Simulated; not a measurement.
**BaSr3 and its free atoms: cohesive energy from free atoms in Python**

Aim: a cohesive energy from free atoms, for BaSr3 and its free atoms, run from a script.

Program: an electronic-structure code through its Python package. Level of theory: DFT LDA, plane waves, PAW. These are calculated values, not measurements.

**1. The system**

BaSr3 Fm-3m: The structure is cubic, space group Fm-3m (No. 225). The conventional cell has a = 9.750 Å, b = 9.750 Å, c = 9.750 Å, α = 90.00°, β = 90.00°, γ = 90.00°. Around Ba (site symmetry m-3m) lie 8 Sr at 4.22 Å. Sr (site symmetry -43m) is surrounded by 4 Ba at 4.22 Å and 4 Sr at 4.22 Å. Sr (site symmetry m-3m) has 8 Sr at 4.22 Å as nearest neighbours.

Ba Pmmm: The structure is orthorhombic, space group Pmmm (No. 47). Conventional cell: a = 9.000 Å, b = 9.500 Å, c = 10.000 Å, α = 90.00°, β = 90.00°, γ = 90.00°.

Sr Pmmm: The structure is orthorhombic, space group Pmmm (No. 47). Conventional cell: a = 9.000 Å, b = 9.500 Å, c = 10.000 Å, α = 90.00°, β = 90.00°, γ = 90.00°.

No structure file is read: the coordinates are typed or built in the script.

**2. The script**

File cohesive_basr3.py:

```python
"""Binding of BaSr3 against spin-polarised atoms in a box."""

from collections import Counter
import warnings

import dft as az

PHASES = {
    "BaSr3": (
        [(0.0, 4.87503, 4.87503), (4.87503, 0.0, 4.87503), (4.87503, 4.87503, 0.0)],
        [
            ("Ba", (0.0, 0.0, 0.0)),
            ("Sr", (0.25, 0.25, 0.25)),
            ("Sr", (0.75, 0.75, 0.75)),
            ("Sr", (0.5, 0.5, 0.5)),
        ],
    ),
}


def build(vectors, sites):
    crystal = az.Crystal(lattice=az.Lattice.of(vectors))
    for symbol, position in sites:
        crystal = crystal.atom(symbol, position)
    return crystal


def counts(outcome):
    return Counter(site.symbol for site in outcome.lattice.sites)

UNPAIRED = {"Ba": 0, "Sr": 0}  # unpaired electrons of the free atoms


def run_phase(name, crystal):
    calc = (
        crystal.calculation()
        .functional("lda")
        .basis(380, density_ratio=4)
        .initial_density(normalization="cell")
        .scf(algorithm="density_mixing", self_checks="low")
        .kpoints(spacing=0.3)
        .occupations("gaussian", width=0.02)
    )
    if name.endswith(" atom"):
        calc = calc.kpoints(1, 1, 1).occupations("fermi_dirac", width=0.01)
        if UNPAIRED[name.split()[0]]:
            calc = calc.spin("collinear")
        return calc.run(threads=1)
    calc = calc.relax(force_tolerance=0.02, cell=True)
    return calc.run(threads=1)


def main() -> None:
    warnings.simplefilter("ignore")

    phases = {name: build(*cell) for name, cell in PHASES.items()}
    # free atoms: a low-symmetry box, moments by the rule of Hund
    for element, moment in UNPAIRED.items():
        phases[f"{element} atom"] = az.Lattice.orthorhombic(9.0, 9.5, 10.0).atom(element, (0.5, 0.5, 0.5), moment=moment or None)

    done = {name: run_phase(name, crystal) for name, crystal in phases.items()}

    for element in UNPAIRED:
        atom = done[f"{element} atom"].report
        print(f"{element} atom: {atom['energy_sigma0_ev']:.4f} eV, moment {atom['magnetization_mub']:.2f} muB")
    solid = done["BaSr3"]
    n = counts(solid)
    binding = (sum(k * done[f"{e} atom"].report["energy_sigma0_ev"] for e, k in n.items()) - solid.report["energy_sigma0_ev"]) / sum(n.values())
    print(f"cohesive energy {binding:.3f} eV/atom = {96.4853 * binding:.0f} kJ/mol of atoms (no zero-point energy)")


if __name__ == "__main__":
    main()
```

**3. What the engine is handed**

The engine receives this input (first run):

```yaml
crystal:
  lattice:
    - [0.0, 4.87503, 4.87503]
    - [4.87503, 0.0, 4.87503]
    - [4.87503, 4.87503, 0.0]
  atoms:
    - { symbol: Ba, position: [0.0, 0.0, 0.0] }
    - { symbol: Sr, position: [0.25, 0.25, 0.25] }
    - { symbol: Sr, position: [0.75, 0.75, 0.75] }
    - { symbol: Sr, position: [0.5, 0.5, 0.5] }
basis:
  ecutwfc: 380.0
  ecutrho_ratio: 4
kpoints:
  mp_grid:
    kspacing: 0.3
hamiltonian:
  xc: lda
scf:
  algorithm: density_mixing
  self_checks: low
  occupations:
    method: gaussian
    width: 0.02
  initial_density:
    normalization: cell
relax:
  f_tol: 0.02
  cell: {}
```

**4. Launch**

The run is started by

```sh
> python cohesive_basr3.py
```

The log of the run:

```text
Ba atom: -5777.5109 eV, moment 0.00 muB
Sr atom: -3442.5282 eV, moment 0.00 muB
cohesive energy 1.858 eV/atom = 179 kJ/mol of atoms (no zero-point energy)
```

Run time: 11 s. Hardware: 1 thread of Arm Neoverse V2, shared host; peak memory 0.48 GiB.

**5. Inputs of later runs**

The engine's inputs for the other runs:

Run 2, against run 1:

```diff
@@ -3,3 +3,3 @@
-    - [0.0, 4.87503, 4.87503]
-    - [4.87503, 0.0, 4.87503]
-    - [4.87503, 4.87503, 0.0]
+    - [9.0, 0.0, 0.0]
+    - [0.0, 9.5, 0.0]
+    - [0.0, 0.0, 10.0]
@@ -7,4 +7 @@
-    - { symbol: Ba, position: [0.0, 0.0, 0.0] }
-    - { symbol: Sr, position: [0.25, 0.25, 0.25] }
-    - { symbol: Sr, position: [0.75, 0.75, 0.75] }
-    - { symbol: Sr, position: [0.5, 0.5, 0.5] }
+    - { symbol: Ba, position: [0.5, 0.5, 0.5] }
@@ -16 +13 @@
-    kspacing: 0.3
+    grid: [1, 1, 1]
@@ -23,2 +20,2 @@
-    method: gaussian
-    width: 0.02
+    method: fermi_dirac
+    width: 0.01
@@ -27,3 +23,0 @@
-relax:
-  f_tol: 0.02
-  cell: {}
```

Run 3, against run 1:

```diff
@@ -3,3 +3,3 @@
-    - [0.0, 4.87503, 4.87503]
-    - [4.87503, 0.0, 4.87503]
-    - [4.87503, 4.87503, 0.0]
+    - [9.0, 0.0, 0.0]
+    - [0.0, 9.5, 0.0]
+    - [0.0, 0.0, 10.0]
@@ -7,3 +6,0 @@
-    - { symbol: Ba, position: [0.0, 0.0, 0.0] }
-    - { symbol: Sr, position: [0.25, 0.25, 0.25] }
-    - { symbol: Sr, position: [0.75, 0.75, 0.75] }
@@ -16 +13 @@
-    kspacing: 0.3
+    grid: [1, 1, 1]
@@ -23,2 +20,2 @@
-    method: gaussian
-    width: 0.02
+    method: fermi_dirac
+    width: 0.01
@@ -27,3 +23,0 @@
-relax:
-  f_tol: 0.02
-  cell: {}
```

**6. Run by run**

One row for each of the 3 runs:

```tsv
run	kind of run	system	space group at the end	k spacing	occupations	width (eV)	energy (eV/atom)	final volume (Å³/atom)	SCF cycles in all	CPU time (s)
1	relaxation	BaSr3 (4 atoms)	Fm-3m	0.3	gaussian	0.02	-4028.1322	49.26	27	8.8
2	single point	Ba (1 atom)	Pmmm	not set	fermi_dirac	0.01	-5777.5109	855.00	6	0.79
3	single point	Sr (1 atom)	Pmmm	not set	fermi_dirac	0.01	-3442.5282	855.00	6	0.78
```

Energies are extrapolated to zero smearing width, as in the script. Totals carry meaning only in balanced differences at one level of theory.

**7. The relaxation of run 1, step by step**

Step by step:

| step | energy from step 1 (eV/cell) | largest force component (eV/Å) | pressure (GPa) | volume (Å³) |
| --- | --- | --- | --- | --- |
| 1 | 0.0000 | 0.0000 | -1.69 | 231.72 |
| 2 | -0.1135 | 0.0000 | -1.19 | 219.25 |
| 3 | -0.2056 | 0.0000 | 0.14 | 194.68 |
| 4 | -0.2063 | 0.0000 | -0.04 | 197.05 |
| 5 | -0.2056 | 0.0000 | -0.04 | 197.05 |

Step 1 is the start. Step 5 repeats the geometry before it on a plane-wave basis chosen anew for that cell, so its energy need not be comparable with the rows above. The cutoff lies under the recommended one, as the log warns, so the cell and pressures carry a basis error.

Lengths and angles in the start's conventional setting:

|  | before | after | change |
| --- | --- | --- | --- |
| a (Å) | 9.750 | 9.237 | -5.3 % |
| b (Å) | 9.750 | 9.237 | -5.3 % |
| c (Å) | 9.750 | 9.237 | -5.3 % |
| volume (Å³/atom) | 57.93 | 49.26 | -15.0 % |
| shortest distance (Å) | 4.222 | 4.000 | -5.3 % |
| space group (0.01 Å) | Fm-3m | Fm-3m | same |

The run keeps the 48 symmetry operations of the start, so it could not have lowered the symmetry.

**8. Results**

| quantity | value |
| --- | --- |
| cohesive energy, no zero point | 1.858 eV/atom |
| runs compared | 3 |

In run 1, over 3 moves the cell shrank by 15.0 % in volume, and the space group stayed Fm-3m. Notes:
- The cutoff lies under the one recommended for these potentials.
- For the metals among these cells the mesh is coarse, so their volumes and pressures are rough.
- Free atoms in a box carry small image and symmetry errors, and spin-orbit coupling is left out.
- The script silences warnings, which a real study should read. Whether this is the phase that is stable at ambient conditions was not tested.
